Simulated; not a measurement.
# A two-dimensional sheet of SnO: a line through a two-coordinate scan

One line of a two-coordinate grid on a two-dimensional sheet of SnO (4 atoms in the cell): lattice constant a of the sheet (both vectors scaled alike) is varied, at thickness: height of Sn4 above Sn1, all heights scaled alike = 2.322 Å.

Method: DFT PBE+D3(BJ), scalar-relativistic, plane waves, PAW.

22 further runs of the same task are left out: 22 set aside as unsound or not needed. Runs told in other sessions of the task aren't counted.

## (1) Starting point

The structure is tetragonal, space group P4/nmm (No. 129). The conventional cell has a = 3.667 Å, b = 3.667 Å, c = 30.633 Å, α = 90.00°, β = 90.00°, γ = 90.00°. Sn (site symmetry 4mm) has 4 O at 2.17 Å in its first shell of neighbours. Around O (site symmetry -4m2) lie 4 Sn at 2.17 Å.

Coordinates:

```cif
data_structure
_symmetry_space_group_name_H-M 'P 1'
_symmetry_Int_Tables_number 1
_cell_length_a 3.6670
_cell_length_b 3.6670
_cell_length_c 30.6328
_cell_angle_alpha 90.000
_cell_angle_beta 90.000
_cell_angle_gamma 90.000
_cell_volume 411.92
loop_
_atom_site_label
_atom_site_type_symbol
_atom_site_fract_x
_atom_site_fract_y
_atom_site_fract_z
_atom_site_occupancy
Sn1 Sn 0.75000 0.25000 0.46210 1
O1 O 0.25000 0.25000 0.50000 1
O2 O 0.75000 0.75000 0.50000 1
Sn2 Sn 0.25000 0.75000 0.53790 1
```

This is the geometry of the first run shown, built on a cell relaxed beforehand with the same method.

## (2) The scan

Atoms count from 1 in the order of the input.

The lattice constant and the thickness of a sheet are varied, nothing relaxed.

The axes are (1) lattice constant a of the sheet (both vectors scaled alike): 7 values from 3.667 to 3.973 Å; (2) thickness: height of Sn4 above Sn1, all heights scaled alike: 7 values from 2.240 to 2.486 Å.

Nothing else is relaxed. Points are written as (first, second).

## (3) Grid point (3.667 Å, 2.322 Å)

Along c the cell is not periodic, so the sheet has no images above or below.

input.yaml reads:

```yaml
crystal:
  lattice:
    - [3.667, 0.0, 0.0]
    - [0.0, 3.667, 0.0]
    - [0.0, 0.0, 30.6327602731]
  atoms:
    - { symbol: Sn, position: [0.75, 0.25, 0.4620993998] }
    - { symbol: O, position: [0.25, 0.25, 0.5] }
    - { symbol: O, position: [0.75, 0.75, 0.5] }
    - { symbol: Sn, position: [0.25, 0.75, 0.5379006002] }
  periodic: [true, true, false]
basis:
  ecutwfc: 420
kpoints:
  mp_grid: { grid: [6, 6, 1] }
hamiltonian:
  xc: pbe
  pseudopotentials: { kind: paw, paw: { folder: soft_1 } }
  dispersion: d3bj
scf:
  occupations: { method: gaussian, width: 0.02 }
output:
  forces: true
  stress: true
  eigenvalues: true
```

The run is started by

```sh
$ dft run input.yaml --threads 1 --pin off --max-ram 3072MiB --backend cpu --events-out ev --progress --plain --runs-dir out
```

Log, cut to the lines that bear on the results:

```text
Warning: RAYON_NUM_THREADS=1 ignored (pool sized by the plan → 1); use --threads N
[...]
Pseudopotentials: kind: paw
Pseudopotential: Sn, paw, valence charge 14, recommended cutoff 420 eV (normal), <dir>
Pseudopotential: O, paw, valence charge 6, recommended cutoff 420 eV (normal), <dir>
Functional definition: PBE
[...]
Crystal: 4 atoms, lattice volume = 411.915 Å³
Basis set: ecut = 420 eV, 8031 PW (Γ), exchange–correlation on 50×50×432 points (8 copies of the dense FFT grid, shifted against one another)
Bands: 24, of which v1, the nominal top of the filled ones, is band 20 counted from 1 (19 counted from 0)
Symmetry: 16 space group operations
Space group: P4/nmm (ITA 129), of the structure as read, at distance tolerance 7.4e-5 Å
k-points: 10 of 36
[...]
SCF iter   1: F=—  HF=-13187.682174 eV  |F-HF|=—  |Δ(HF+E_count)|=         —  Δρ=5.81e-2  dr2=1.53e1  ethr=3.10e-3  ⟨swp⟩=10.7  Hψ=1551  notcnv=0
[...]
SCF iter  10: F=-13183.761198 eV  HF=-13183.761198 eV  |F-HF|=6.77e-10  |Δ(HF+E_count)|=   2.08e-8  Δρ=7.35e-7  dr2=1.18e-9  ethr=1.33e-10  ⟨swp⟩=3.1  Hψ=992  notcnv=0
[...]
SCF converged after 10 iterations
Free energy (F): -13183.761198 eV
[...]
E sigma→0 (E₀):  -13183.761198 eV
Fermi energy:    -4.049768 eV
[...]
--- Forces (eV/Å), atoms counted from 1 ---
  atom   1  Sn     0.00000000     0.00000000    -1.48802437
  atom   2  O     -0.00000000     0.00000000    -0.00000000
  atom   3  O      0.00000000     0.00000000     0.00000000
  atom   4  Sn    -0.00000000     0.00000000     1.48802437
[...]
--- 2D stress c σ (N/m, compression-positive) ---
        5.852186       0.000000       0.000000
        0.000000       5.852186       0.000000
        0.000000       0.000000       0.000000
  P = ½ c Tr σ = 5.8522 N/m
--- Band table (eV; the first three rows and the last of 10) ---
  k-point 0: bands = ["-26.4541", "-25.8917", "-25.8281", "-25.8281", "-25.7883", "-25.7551", "-25.7453", "-25.7418", "-25.7041", "-25.7041", "-25.2118", "-21.9539", "-13.1668", "-10.9304", "-10.9304", "-9.2620", "-8.0886", "-7.5713", "-7.5713", "-5.7835", "-2.0758", "-2.0670", "-0.2235", [...]
  ° read free of the cell's end (the report's vacuum.weakly_bound_levels)
```

Run time: 3.5 s. Hardware: 1 thread of AMD EPYC 9R45 (Zen 5), shared host; peak memory 0.56 GiB.

Read from this run: gap on the mesh 3.23 eV; ionisation potential 5.66 eV; electron affinity 2.44 eV.

## (4) Grid point (3.718 Å, 2.322 Å)

Edit input.yaml of step 3 so:

```diff
@@ -2,4 +2,4 @@
   lattice:
-    - [3.667, 0.0, 0.0]
-    - [0.0, 3.667, 0.0]
+    - [3.718, 0.0, 0.0]
+    - [0.0, 3.718, 0.0]
     - [0.0, 0.0, 30.6327602731]
```

The run is started by

```sh
$ dft run input.yaml --threads 1 --pin off --max-ram 3072MiB --backend cpu --events-out ev --progress --plain --runs-dir out
```

Log, cut to the lines that bear on the results:

```text
Warning: RAYON_NUM_THREADS=1 ignored (pool sized by the plan → 1); use --threads N
[...]
[... 4 set-up lines as earlier in the session ...]
[...]
Crystal: 4 atoms, lattice volume = 423.453 Å³
Basis set: ecut = 420 eV, 8287 PW (Γ), exchange–correlation on 50×50×432 points (8 copies of the dense FFT grid, shifted against one another)
Bands: 24, of which v1, the nominal top of the filled ones, is band 20 counted from 1 (19 counted from 0)
[... 1 set-up line as earlier in the session ...]
Space group: P4/nmm (ITA 129), of the structure as read, at distance tolerance 7.5e-5 Å
k-points: 10 of 36
[...]
SCF iter   1: F=—  HF=-13187.821109 eV  |F-HF|=—  |Δ(HF+E_count)|=         —  Δρ=5.72e-2  dr2=1.56e1  ethr=3.10e-3  ⟨swp⟩=10.6  Hψ=1527  notcnv=0
[...]
SCF iter  10: F=-13183.874585 eV  HF=-13183.874585 eV  |F-HF|=1.81e-9  |Δ(HF+E_count)|=   2.29e-8  Δρ=7.18e-7  dr2=1.39e-9  ethr=2.50e-10  ⟨swp⟩=11.4  Hψ=1599  notcnv=0
[...]
SCF converged after 10 iterations
Free energy (F): -13183.874585 eV
[...]
E sigma→0 (E₀):  -13183.874585 eV
Fermi energy:    -3.979243 eV
[...]
--- Forces (eV/Å), atoms counted from 1 ---
  atom   1  Sn     0.00000000     0.00000000    -1.08249283
  atom   2  O      0.00000000     0.00000000     0.00000000
  atom   3  O      0.00000000     0.00000000    -0.00000000
  atom   4  Sn     0.00000000     0.00000000     1.08249283
[...]
--- 2D stress c σ (N/m, compression-positive) ---
        3.837797       0.000000       0.000000
        0.000000       3.837797       0.000000
        0.000000       0.000000       0.000000
  P = ½ c Tr σ = 3.8378 N/m
--- Band table (eV; the first three rows and the last of 10) ---
[... band rows left out ...]
[...]
  ° read free of the cell's end (the report's vacuum.weakly_bound_levels)
```

Run time: 3.4 s. Hardware: 1 thread of AMD EPYC 9R45 (Zen 5), shared host; peak memory 0.55 GiB.

This gives gap on the mesh 3.19 eV; ionisation potential 5.57 eV; electron affinity 2.38 eV.

## (5) The run at (3.820 Å, 2.322 Å)

Edit input.yaml of step 4 so:

```diff
@@ -2,4 +2,4 @@
   lattice:
-    - [3.718, 0.0, 0.0]
-    - [0.0, 3.718, 0.0]
+    - [3.82, 0.0, 0.0]
+    - [0.0, 3.82, 0.0]
     - [0.0, 0.0, 30.6327602731]
```

The run is started by

```sh
$ dft run input.yaml --threads 1 --pin off --max-ram 3072MiB --backend cpu --events-out ev --progress --plain --runs-dir out
```

Log, cut to the lines that bear on the results:

```text
[...]
SCF converged after 10 iterations
Free energy (F): -13183.975130 eV
[...]
E sigma→0 (E₀):  -13183.975130 eV
Fermi energy:    -3.861039 eV
[...]
--- Forces (eV/Å), atoms counted from 1 ---
  atom   1  Sn     0.00000000     0.00000000    -0.37500597
  atom   2  O     -0.00000000     0.00000000    -0.00000000
  atom   3  O     -0.00000000     0.00000000     0.00000000
  atom   4  Sn     0.00000000     0.00000000     0.37500597
[...]
--- 2D stress c σ (N/m, compression-positive) ---
        0.513084       0.000000       0.000000
        0.000000       0.513084       0.000000
        0.000000       0.000000       0.000000
  P = ½ c Tr σ = 0.5131 N/m
--- Band table (eV; the first three rows and the last of 10) ---
  k-point 0: bands = ["-26.0573", "-25.6585", "-25.6222", "-25.6222", "-25.6054", "-25.5731", "-25.5690", "-25.5466", "-25.5341", "-25.5341", "-24.2104", "-21.6483", "-12.3475", "-10.2245", "-10.2245", "-9.0907", "-7.5705", "-7.2286", "-7.2286", "-5.4484", "-2.3171", "-2.3060", "-0.1851", [...]
[...]
```

It took 3.5 s on 1 thread of AMD EPYC 9R45 (Zen 5), shared host; peak memory 0.59 GiB.

From the log: gap on the mesh 3.09 eV; ionisation potential 5.41 eV; electron affinity 2.32 eV.

## (6) Point (3.871 Å, 2.322 Å)

Edit input.yaml of step 5 so:

```diff
@@ -2,4 +2,4 @@
   lattice:
-    - [3.82, 0.0, 0.0]
-    - [0.0, 3.82, 0.0]
+    - [3.871, 0.0, 0.0]
+    - [0.0, 3.871, 0.0]
     - [0.0, 0.0, 30.6327602731]
```

The run is started by

```sh
$ dft run input.yaml --threads 1 --pin off --max-ram 3072MiB --backend cpu --events-out ev --progress --plain --runs-dir out
```

Log:

```text
[... 35 lines left out ...]
SCF 1 converged in 10 iterations: F = -13183.970563 eV  dr2 = 1.56e-8
SCF converged after 10 iterations
Free energy (F): -13183.970563 eV
Harris-Foulkes:  -13183.970563 eV  (|F-HF|=9.71e-9)
Internal energy: -13183.970563 eV  (E = F + TS)
E sigma→0 (E₀):  -13183.970563 eV
Fermi energy:    -3.851732 eV
--- Per-component energies (eV) ---
  E_band       = -740.115318
  E_kinetic    = 669.911217
  E_local      = -64973.833188  (includes V_loc(G=0)·N_el)
  E_nonlocal   = 394.873062
  E_hartree    = 32120.734628
  E_xc         = -393.770317
  E_vxc        = -341.295045  (∫ρ·V_xc dr)
  E_paw        = -9062.816646  (= ΣΔE_a)
  E_vpaw       = -731.225272  (= ΣTr[D̂ρ^β])
  E_aug_tail   = 0.002101  (compensation charges beyond the density's cutoff)
  E_ewald      = 28061.463608
  E_disp       = -0.535028  (pairwise vdW)
  E_smearing   = -0.000000  (= −TS)
  E_closure    = 0.000000  (closes the sum)
  Σ components = -13183.970563   (vs F -13183.970563, Δ=0.00e0)
--- Forces (eV/Å), atoms counted from 1 ---
  atom   1  Sn     0.00000000     0.00000000    -0.06718819
  atom   2  O     -0.00000000     0.00000000    -0.00000000
  atom   3  O     -0.00000000     0.00000000     0.00000000
  atom   4  Sn    -0.00000000     0.00000000     0.06718819
  max |Σ_I F_I| component: 1.39e-17 eV/Å
--- 2D stress c σ (N/m, compression-positive) ---
       -0.850281       0.000000       0.000000
        0.000000      -0.850281       0.000000
        0.000000       0.000000       0.000000
  P = ½ c Tr σ = -0.8503 N/m
--- Band table (eV; the first three rows and the last of 10) ---
  k-point 0: bands = ["-25.9427", "-25.5897", "-25.5612", "-25.5612", "-25.5490", "-25.5188", "-25.5147", "-25.4937", "-25.4826", "-25.4826", "-23.8902", "-21.5323", "-12.0963", "-9.9923", "-9.9923", "-9.0506", "-7.3965", "-7.1064", "-7.1064", "-5.3503", "-2.3779", "-2.3649", "-0.1725", "-0.0705"]
  k-point 1: bands = ["-25.9295", "-25.5982", "-25.5641", "-25.5586", "-25.5544", "-25.5496", "-25.5116", "-25.5110", "-25.4828", "-25.4755", "-23.6925", "-21.6575", "-12.0512", "-9.9631", "-9.8253", "-9.4650", "-7.6579", "-7.3353", "-6.9774", "-5.3294", "-1.8365", "-1.7880", "-0.7675", "0.1157"]
  k-point 2: bands = ["-25.8923", "-25.7164", "-25.5695", "-25.5649", "-25.5508", "-25.5462", "-25.5034", "-25.4915", "-25.4859", "-25.4722", "-23.2012", "-22.0288", "-11.8597", "-10.4435", "-9.6623", "-9.3543", "-8.1919", "-7.9271", "-6.5678", "-5.4003", "-1.7944", "-1.4897", "-0.5863", "-0.2079"]
  k-point 9: bands = ["-25.8664", "-25.8664", "-25.5645", "-25.5645", "-25.5316", "-25.5316", "-25.4737", "-25.4737", "-25.4648", "-25.4648", "-22.3675", "-22.3675", "-12.7847", "-12.7847", "-9.1054", "-9.1054", "-6.4620", "-6.4620", "-6.0517", "-6.0517", "-2.2272", "-2.2272", "-0.1152", "-0.1152"]
```

Wall time 4 s (1 thread of AMD EPYC 9R45 (Zen 5), shared host); peak memory 0.59 GiB.

From the log: gap on the mesh 2.95 eV; ionisation potential 5.33 eV; electron affinity 2.38 eV.

## (7) The run at (3.922 Å, 2.322 Å)

Edit input.yaml of step 6 so:

```diff
@@ -2,4 +2,4 @@
   lattice:
-    - [3.871, 0.0, 0.0]
-    - [0.0, 3.871, 0.0]
+    - [3.922, 0.0, 0.0]
+    - [0.0, 3.922, 0.0]
     - [0.0, 0.0, 30.6327602731]
```

The run is started by

```sh
$ dft run input.yaml --threads 1 --pin off --max-ram 3072MiB --backend cpu --events-out ev --progress --plain --runs-dir out
```

Log:

```text
Warning: RAYON_NUM_THREADS=1 ignored (pool sized by the plan → 1); use --threads N
Engine: dft, x86_64-unknown-linux-gnu
[... 4 set-up lines as earlier in the session ...]
  parameter kappa = 0.804
  parameter beta = 0.06672455060314922
  exchange = pbe_x(kappa = kappa, mu = beta*pi^2/3)
  correlation = pbe_c(beta = beta)
Crystal: 4 atoms, lattice volume = 471.196 Å³
Basis set: ecut = 420 eV, 9303 PW (Γ), exchange–correlation on 54×54×432 points (8 copies of the dense FFT grid, shifted against one another)
Bands: 24, of which v1, the nominal top of the filled ones, is band 20 counted from 1 (19 counted from 0)
[... 1 set-up line as earlier in the session ...]
Space group: P4/nmm (ITA 129), of the structure as read, at distance tolerance 7.8e-5 Å
k-points: 10 of 36
Non-local potential: Sn, projectors of the file, l = 0: 2, l = 1: 2, l = 2: 2, l = 3: 1
Non-local potential: O, projectors of the file, l = 0: 2, l = 1: 2, l = 2: 1
PAW form: soft (Blöchl's): semilocal exchange-correlation on the pseudo side does not see the compensation charge
PAW one-centre angular grid: Sn, 590 points (default); XC on 64 Gauss nodes
PAW one-centre angular grid: O, 110 points (default); XC on 64 Gauss nodes
Initial density: superposition of atomic densities (neutral atoms: chi_scale 0, normalization atom)
Initial wavefunctions: pseudopotential atomic-orbital guess
Functional: x = pbe(κ = 0.804, μ = 0.2195149727645171), c = pbe(β = 0.06672455060314922)
SCF iter   1: F=—  HF=-13188.086867 eV  |F-HF|=—  |Δ(HF+E_count)|=         —  Δρ=5.47e-2  dr2=1.72e1  ethr=3.10e-3  ⟨swp⟩=10.1  Hψ=1446  notcnv=0
preconditioner: auto → Resta (q_TF=auto, 1.809 Å⁻¹)  ε∞=1.4  [insulator: Δε(μ)=3.861 eV  Ē_g=17.986 eV  σ=0.020 eV  W_gap=1.00  n_scr=52 (ndim 8)  ℏωp=10.8 eV  f_vac=0.775  D(μ)=0.00/eV (n_scr^D=0)  ε∞_Penn≈1.4  vacuum switching on, ρ_ref=2.3e-2 e/Å³]
SCF iter   2: F=—  HF=-13186.589391 eV  |F-HF|=—  |Δ(HF+E_count)|=    1.50e0  Δρ=5.69e-2  dr2=1.46e1  ethr=3.10e-3  ⟨swp⟩=6.2  Hψ=832  notcnv=0
SCF iter   3: F=—  HF=-13184.012987 eV  |F-HF|=—  |Δ(HF+E_count)|=    2.58e0  Δρ=8.84e-3  dr2=4.59e-1  ethr=3.10e-3  ⟨swp⟩=5.5  Hψ=738  notcnv=0
SCF iter   4: F=—  HF=-13183.965376 eV  |F-HF|=—  |Δ(HF+E_count)|=   4.76e-2  Δρ=4.47e-3  dr2=1.61e-1  ethr=1.15e-3  ⟨swp⟩=3.4  Hψ=466  notcnv=0
SCF iter   5: F=—  HF=-13183.941008 eV  |F-HF|=—  |Δ(HF+E_count)|=   2.44e-2  Δρ=1.94e-3  dr2=3.39e-2  ethr=4.03e-4  ⟨swp⟩=2.8  Hψ=360  notcnv=0
SCF iter   6: F=—  HF=-13183.934320 eV  |F-HF|=—  |Δ(HF+E_count)|=   6.69e-3  Δρ=2.81e-4  dr2=5.71e-4  ethr=8.47e-5  ⟨swp⟩=3.6  Hψ=461  notcnv=0
SCF iter   7: F=—  HF=-13183.934431 eV  |F-HF|=—  |Δ(HF+E_count)|=   1.11e-4  Δρ=2.27e-4  dr2=5.13e-4  ethr=1.43e-6  ⟨swp⟩=3.1  Hψ=542  notcnv=0
SCF iter   8: F=—  HF=-13183.934328 eV  |F-HF|=—  |Δ(HF+E_count)|=   1.03e-4  Δρ=8.73e-5  dr2=4.59e-5  ethr=1.28e-6  ⟨swp⟩=3.0  Hψ=455  notcnv=0
SCF iter   9: F=—  HF=-13183.934377 eV  |F-HF|=—  |Δ(HF+E_count)|=   4.92e-5  Δρ=1.07e-5  dr2=7.58e-7  ethr=1.15e-7  ⟨swp⟩=3.2  Hψ=521  notcnv=0
SCF iter  10: F=-13183.934377 eV  HF=-13183.934377 eV  |F-HF|=1.59e-8  |Δ(HF+E_count)|=   2.09e-7  Δρ=2.16e-6  dr2=2.17e-8  ethr=2.50e-10  ⟨swp⟩=12.0  Hψ=1777  notcnv=0
SCF 1 converged in 10 iterations: F = -13183.934377 eV  dr2 = 2.17e-8
SCF converged after 10 iterations
Free energy (F): -13183.934377 eV
Harris-Foulkes:  -13183.934377 eV  (|F-HF|=1.59e-8)
Internal energy: -13183.934377 eV  (E = F + TS)
E sigma→0 (E₀):  -13183.934377 eV
Fermi energy:    -3.837114 eV
--- Per-component energies (eV) ---
  E_band       = -735.583452
  E_kinetic    = 668.171856
  E_local      = -63411.925880  (includes V_loc(G=0)·N_el)
  E_nonlocal   = 394.606704
  E_hartree    = 31342.424793
  E_xc         = -393.324364
  E_vxc        = -340.657998  (∫ρ·V_xc dr)
  E_paw        = -9062.372284  (= ΣΔE_a)
  E_vpaw       = -730.635946  (= ΣTr[D̂ρ^β])
  E_aug_tail   = 0.002109  (compensation charges beyond the density's cutoff)
  E_ewald      = 27279.003275
  E_disp       = -0.520586  (pairwise vdW)
  E_smearing   = -0.000000  (= −TS)
  E_closure    = -0.000000  (closes the sum)
  Σ components = -13183.934377   (vs F -13183.934377, Δ=0.00e0)
--- Forces (eV/Å), atoms counted from 1 ---
  atom   1  Sn     0.00000000     0.00000000     0.21349588
  atom   2  O      0.00000000     0.00000000     0.00000000
  atom   3  O      0.00000000     0.00000000     0.00000000
  atom   4  Sn     0.00000000     0.00000000    -0.21349588
  max |Σ_I F_I| component: 0.00e0 eV/Å
--- 2D stress c σ (N/m, compression-positive) ---
       -2.045120       0.000000       0.000000
        0.000000      -2.045120       0.000000
        0.000000       0.000000       0.000000
  P = ½ c Tr σ = -2.0451 N/m
--- Band table (eV; the first three rows and the last of 10) ---
  k-point 0: bands = ["-25.8370", "-25.5256", "-25.5044", "-25.5044", "-25.4956", "-25.4680", "-25.4632", "-25.4447", "-25.4342", "-25.4342", "-23.5798", "-21.4112", "-11.8567", "-9.7628", "-9.7628", "-9.0180", "-7.2233", "-6.9821", "-6.9821", "-5.2588", "-2.4293", "-2.4144", "-0.1600", "-0.0749"]
  k-point 1: bands = ["-25.8240", "-25.5316", "-25.5072", "-25.5015", "-25.5002", "-25.4880", "-25.4613", "-25.4602", "-25.4344", "-25.4291", "-23.4051", "-21.5283", "-11.8222", "-9.7289", "-9.6014", "-9.4191", "-7.4772", "-7.2016", "-6.8450", "-5.2451", "-1.8947", "-1.8544", "-0.7665", "0.1150"]
  k-point 2: bands = ["-25.7877", "-25.6281", "-25.5126", "-25.5092", "-25.4935", "-25.4872", "-25.4526", "-25.4442", "-25.4369", "-25.4267", "-22.9590", "-21.8743", "-11.6594", "-10.3449", "-9.4263", "-9.1465", "-7.9900", "-7.7704", "-6.4577", "-5.3326", "-1.7472", "-1.4500", "-0.6730", "-0.2898"]
  k-point 9: bands = ["-25.7597", "-25.7597", "-25.5073", "-25.5073", "-25.4772", "-25.4772", "-25.4256", "-25.4256", "-25.4205", "-25.4205", "-22.1977", "-22.1977", "-12.5477", "-12.5477", "-8.8588", "-8.8588", "-6.3499", "-6.3499", "-6.0270", "-6.0270", "-2.2032", "-2.2032", "-0.1013", "-0.1013"]
```

Wall time 3.8 s (1 thread of AMD EPYC 9R45 (Zen 5), shared host); peak memory 0.6 GiB.

Read from this run: gap on the mesh 2.82 eV; ionisation potential 5.25 eV; electron affinity 2.43 eV.

[end of part 1 of 2]
